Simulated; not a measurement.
**Si₂GeH (sextet): correlated methods under varied settings**

Aim: run Si₂GeH (sextet) at one geometry under a spread of methods and options, and see what each costs and gives.

The runs use an electronic-structure code, Gaussian basis; the settings change from run to run.

31 further runs of the same task are left out: 19 that didn't finish, 12 set aside as unsound or not needed.

**1. The geometry**

The geometry is a PBE0/def2-TZVP stationary point (not a proven minimum) of the parent state, kept for this charge and spin. No spin-orbit coupling is included. The filled d shell of Ge may be among the frozen orbitals whatever the setting's name suggests; the logs give the count.

4 atoms, charge 0, spin multiplicity 6.

Atoms are counted from 1 here; the program's logs count them from 0.

Bond lengths: Ge1–Si2 2.343 Å, Si2–Si3 2.244 Å, Si3–H4 1.654 Å. Angles: Ge1–Si2–Si3 169.0°, Si2–Si3–H4 53.0°.

**2. BCCD on UHF/cc-pVDZ**

in.yaml

```yaml
crystal:
  periodic: [false, false, false]
  atoms:
    - {symbol: Ge, position_ang: [0.000020, -0.248209, 2.585879]}
    - {symbol: Si, position_ang: [-0.000008, -0.469422, 0.253680]}
    - {symbol: Si, position_ang: [0.000029, -0.249426, -1.979811]}
    - {symbol: H, position_ang: [-0.000042, 0.967057, -0.859748]}
basis:
  gaussian: {orbitals: cc-pVDZ}
magnetization: {spin_polarized: true, initial_magnetization: 5}
correlation: {method: bccd, electrons: outside_noble_gas}
scf: {lower_state_search: off}
```

The run is started by

```
$ dft run in.yaml --threads 1 --pin off --events-out ev --progress --plain --max-ram 2393MiB
```

Standard output, shortened:

```text
Functional definition: HF
  name "HF"
  cite "Fock, Z. Phys. 61, 126 (1930) doi:10.1007/BF01340294"
  parent pbe
[...]
743 factors; integrals over basis functions are off by at most 1.5e-3 eV
[...]
mean field -72207.44192295 eV, -2653.5745467065 hartree, gradient 2.4e-6 eV, S^2 8.812446; 0 other end points of the search recorded, 0 dependent functions left out
24 core orbitals not correlated: weight in the atoms' cores, before any rotation towards them, 1.000 or more for the frozen orbitals, at most 0.000 for the correlated occupied ones
reference -72207.44192295 eV, -2653.5745467065 hartree; 9, 4 occupied and 35, 40 virtual orbitals, 743 factors
second order -5.35868089 eV of doubles, -0.00000000 eV of singles
cycle   1  -6.20309716 eV  change   -8.4e-1 eV  update   1.0e-1
[...]
cycle  15  -6.59557753 eV  change    2.3e-6 eV  update   7.7e-6
Total energy: -72214.03750048 eV, -2653.8169297100 hartree
Checks for a lower state left out: stability, starts, cluster_reference, orbital_swaps, neighbouring_geometries, increment
```

Run time: 13 s. Hardware: 1 thread of Intel Xeon at 2.50GHz, shared host.

From the report: ⟨S²⟩ of the determinant 8.812 (pure sextet: 8.75); correlation -6.5956 eV; largest double amplitude 0.08.

**3. HF/STO-3G**

Changes to in.yaml since step 2:

```diff
@@ -8,5 +8,5 @@
 basis:
-  gaussian: {orbitals: cc-pVDZ}
-magnetization: {spin_polarized: true, initial_magnetization: 5}
-correlation: {method: bccd, electrons: outside_noble_gas}
-scf: {lower_state_search: off}
+  gaussian: {orbitals: STO-3G}
+magnetization: {spin_polarized: false, initial_magnetization: 5}
+hamiltonian: {xc: hf}
+output: {forces: true, orbitals: {seedname: orbitals}}
```

Same command.

Standard output, shortened:

```text
Functional definition: HF
  name "HF"
  cite "Fock, Z. Phys. 61, 126 (1930) doi:10.1007/BF01340294"
  parent pbe
[...]
377 factors; integrals over basis functions are off by at most 1.6e-5 eV
[...]
mean field -71381.69597895 eV, -2623.2289429751 hartree, gradient 2.5e-5 eV, S^2 8.750000; 5 other end points of the search recorded, 0 dependent functions left out
[...]
reference -71381.69597895 eV, -2623.2289429751 hartree; 33, 28 occupied and 4, 9 virtual orbitals, 377 factors
Total energy: -71381.69597895 eV, -2623.2289429751 hartree
Atom 0 at     0.000020    -0.248209     2.585879 Å, force     0.000101     0.264889     0.049885 eV/Å
Atom 1 at    -0.000008    -0.469422     0.253680 Å, force    -0.000210    -0.446224     0.563811 eV/Å
Atom 2 at     0.000029    -0.249426    -1.979811 Å, force     0.000115     0.591605    -0.512756 eV/Å
Atom 3 at    -0.000042     0.967057    -0.859748 Å, force    -0.000005    -0.410270    -0.100939 eV/Å
Dipole moment:     0.000005    -0.045699     0.042718 e Å
```

Run time: 6.5 s. Hardware: 1 thread of Intel Xeon at 2.50GHz, shared host.

**4. MP2 on UHF/cc-pVDZ**

Changes to in.yaml since step 3:

```diff
@@ -8,5 +8,5 @@
 basis:
-  gaussian: {orbitals: STO-3G}
-magnetization: {spin_polarized: false, initial_magnetization: 5}
-hamiltonian: {xc: hf}
-output: {forces: true, orbitals: {seedname: orbitals}}
+  gaussian: {orbitals: cc-pVDZ}
+magnetization: {spin_polarized: true, initial_magnetization: 5}
+correlation: {method: mp2, electrons: outside_noble_gas}
+scf: {lower_state_search: full}
```

The command is unchanged.

Standard output, shortened:

```text
Functional definition: HF
  name "HF"
  cite "Fock, Z. Phys. 61, 126 (1930) doi:10.1007/BF01340294"
  parent pbe
[...]
743 factors; integrals over basis functions are off by at most 1.5e-3 eV
[...]
mean field -72207.44192295 eV, -2653.5745467065 hartree, gradient 2.4e-6 eV, S^2 8.812446; 16 other end points of the search recorded, 0 dependent functions left out
24 core orbitals not correlated: weight in the atoms' cores, before any rotation towards them, 1.000 or more for the frozen orbitals, at most 0.000 for the correlated occupied ones
reference -72207.44192295 eV, -2653.5745467065 hartree; 9, 4 occupied and 35, 40 virtual orbitals, 743 factors
second order -5.35868089 eV of doubles, -0.00000000 eV of singles
Total energy: -72212.80060384 eV, -2653.7714745969 hartree
```

Run time: 49 s. Hardware: 1 thread of Intel Xeon at 2.50GHz, shared host.

From the report: ⟨S²⟩ of the determinant 8.812 (pure sextet: 8.75).

**5. BCCD on ROHF/cc-pVDZ**

Changes to in.yaml since step 4:

```diff
@@ -9,4 +9,3 @@
   gaussian: {orbitals: cc-pVDZ}
-magnetization: {spin_polarized: true, initial_magnetization: 5}
-correlation: {method: mp2, electrons: outside_noble_gas}
-scf: {lower_state_search: full}
+magnetization: {spin_polarized: false, initial_magnetization: 5}
+correlation: {method: bccd, electrons: outside_noble_gas}
```

Launched as before.

Standard output, shortened:

```text
Functional definition: HF
  name "HF"
  cite "Fock, Z. Phys. 61, 126 (1930) doi:10.1007/BF01340294"
  parent pbe
[...]
743 factors; integrals over basis functions are off by at most 1.5e-3 eV
[...]
mean field -72207.15843086 eV, -2653.5641285643 hartree, gradient 2.9e-6 eV, S^2 8.750000; 20 other end points of the search recorded, 0 dependent functions left out
[...]
determinant -72207.15843086 eV, -2653.5641285643 hartree, with singles and doubles -72214.02412523 eV, -2653.8164381785 hartree
determinant -72206.76831586 eV, -2653.5497921023 hartree, with singles and doubles -72213.90666774 eV, -2653.8121216954 hartree
determinant -72205.92935094 eV, -2653.5189607103 hartree, with singles and doubles -72213.12020003 eV, -2653.7832195401 hartree
determinant -72204.59904753 eV, -2653.4700729618 hartree, with singles and doubles -72211.49613020 eV, -2653.7235360749 hartree
[...]
determinant -72204.02266550 eV, -2653.4488913129 hartree, with singles and doubles -72211.33579734 eV, -2653.7176439508 hartree
determinant -72203.88299761 eV, -2653.4437586126 hartree, with singles and doubles -72211.43122561 eV, -2653.7211508752 hartree
determinant -72207.15843086 eV, -2653.5641285643 hartree, with singles and doubles -72214.02705766 eV, -2653.8165459434 hartree
determinant -72206.76831586 eV, -2653.5497921023 hartree, with singles and doubles -72213.90824273 eV, -2653.8121795753 hartree
24 core orbitals not correlated: weight in the atoms' cores, before any rotation towards them, 1.000 or more for the frozen orbitals, at most 0.000 for the correlated occupied ones
reference -72207.15843086 eV, -2653.5641285643 hartree; 9, 4 occupied and 35, 40 virtual orbitals, 743 factors
second order -5.56948587 eV of doubles, -0.13691746 eV of singles
cycle   1  -6.87359207 eV  change   -5.0e-3 eV  update   2.0e-2
[...]
cycle  12  -6.86810925 eV  change    2.8e-6 eV  update   9.7e-6
Total energy: -72214.02654012 eV, -2653.8165269241 hartree
```

Wall time 2 min (1 thread of Intel Xeon at 2.50GHz, shared host).

From the report: correlation -6.8681 eV; largest double amplitude 0.08.

**6. CISD/cc-pVDZ**

Changes to in.yaml since step 5:

```diff
@@ -8,4 +8,4 @@
 basis:
-  gaussian: {orbitals: cc-pVDZ}
+  gaussian: {orbitals: cc-pVDZ, point_charges: [{charge: 1.00, position_ang: [4.142, 0.362, -0.867]}]}
 magnetization: {spin_polarized: false, initial_magnetization: 5}
-correlation: {method: bccd, electrons: outside_noble_gas}
+correlation: {active_space: {ras: {orbitals: [4, 5, 35], electrons: 13, max_holes: 2, max_particles: 2}, fixed_orbitals: true}}
```

Same command.

Standard output:

```text
Functional definition: HF
  name "HF"
  cite "Fock, Z. Phys. 61, 126 (1930) doi:10.1007/BF01340294"
  parent pbe
  exchange = exact_x
  correlation = 0
743 factors; integrals over basis functions are off by at most 1.5e-3 eV
mean field evaluation 1: about -72205.9808 eV, gradient 7.9e0 eV
mean field evaluation 2: about -72205.9882 eV, gradient 7.9e0 eV
mean field evaluation 4: about -72206.7131 eV, gradient 2.3e0 eV
mean field evaluation 8: about -72206.7894 eV, gradient 2.3e-1 eV
mean field evaluation 16: about -72207.3524 eV, gradient 4.0e-1 eV
mean field evaluation 32: about -72207.1817 eV, gradient 1.2e0 eV
mean field -72207.35772954 eV, -2653.5714526558 hartree, gradient 6.8e-6 eV, S^2 8.750000; 9 other end points of the search recorded, 0 dependent functions left out
reference -72207.35772954 eV, -2653.5714526558 hartree; 33, 28 occupied and 35, 40 virtual orbitals, 743 factors
state -72213.51518949 eV, -2653.7977351352 hartree
Total energy: -72213.51518949 eV, -2653.7977351352 hartree
```

Wall time 1.9 min (1 thread of Intel Xeon at 2.50GHz, shared host); peak memory 0.31 GiB.

From the report: 985,226 determinants.

**7. MP2 on UHF/cc-pVDZ**

in.yaml

```yaml
crystal:
  periodic: [false, false, false]
  atoms:
    - {symbol: Ge, position_ang: [0.000020, -0.248209, 2.585879]}
    - {symbol: Si, position_ang: [-0.000008, -0.469422, 0.253680]}
    - {symbol: Si, position_ang: [0.000029, -0.249426, -1.979811]}
    - {symbol: H, position_ang: [-0.000042, 0.967057, -0.859748]}
basis:
  gaussian: {orbitals: cc-pVDZ}
magnetization: {spin_polarized: true, initial_magnetization: 5}
hamiltonian: {pseudopotentials: {relativity: scalar}}
correlation: {method: mp2, electrons: outside_noble_gas}
scf: {lower_state_search: light}
output: {forces: true}
```

Launched as before.

Standard output, shortened:

```text
Functional definition: HF
  name "HF"
  cite "Fock, Z. Phys. 61, 126 (1930) doi:10.1007/BF01340294"
  parent pbe
[...]
743 factors; integrals over basis functions are off by at most 1.5e-3 eV
[...]
mean field -72702.77091746 eV, -2671.7775515084 hartree, gradient 2.2e-6 eV, S^2 8.812592; 9 other end points of the search recorded, 0 dependent functions left out
24 core orbitals not correlated: weight in the atoms' cores, before any rotation towards them, 1.000 or more for the frozen orbitals, at most 0.000 for the correlated occupied ones
reference -72702.77091746 eV, -2671.7775515084 hartree; 9, 4 occupied and 35, 40 virtual orbitals, 743 factors
second order -5.37100505 eV of doubles, -0.00000000 eV of singles
[...]
Total energy: -72708.14192250 eV, -2671.9749323034 hartree
Relativity: scalar
Atom 0 at     0.000020    -0.248209     2.585879 Å, force     0.000319     0.117611     1.623185 eV/Å
Atom 1 at    -0.000008    -0.469422     0.253680 Å, force    -0.000609    -0.349261     0.294870 eV/Å
Atom 2 at     0.000029    -0.249426    -1.979811 Å, force     0.000395     0.142068    -1.852402 eV/Å
Atom 3 at    -0.000042     0.967057    -0.859748 Å, force    -0.000105     0.089582    -0.065653 eV/Å
Dipole moment:    -0.000003     0.018561    -0.218564 e Å
```

It took 30 s on 1 thread of Intel Xeon at 2.50GHz, shared host.

From the report: ⟨S²⟩ of the determinant 8.813 (pure sextet: 8.75).

**8. All runs side by side**

| level | correlated | functions | energy (eV) | time |
| --- | --- | --- | --- | --- |
| BCCD on UHF/cc-pVDZ | outside noble gas | 68 | -72214.0375 | 13 s |
| HF/STO-3G |  | 37 | -71381.6960 | 6.5 s |
| MP2 on UHF/cc-pVDZ | outside noble gas | 68 | -72212.8006 | 49 s |
| BCCD on ROHF/cc-pVDZ | outside noble gas | 68 | -72214.0265 | 2 min |
| CISD/cc-pVDZ (beside a point charge) | outside noble gas | 68 | -72213.5152 | 1.9 min |
| MP2 on UHF/cc-pVDZ (relativity set) | outside noble gas | 68 | -72708.1419 | 30 s |

**9. What came out**

| quantity | value |
| --- | --- |
| runs | 6 |
| quickest | HF/STO-3G, 6.5 s |
| slowest | BCCD on ROHF/cc-pVDZ, 2 min |

**Reading.** Total energies in different bases, with other cores or another treatment of relativity can't be set against each other. BCCD on ROHF/cc-pVDZ took 18 times as long as HF/STO-3G; the jobs differ in more than the method.
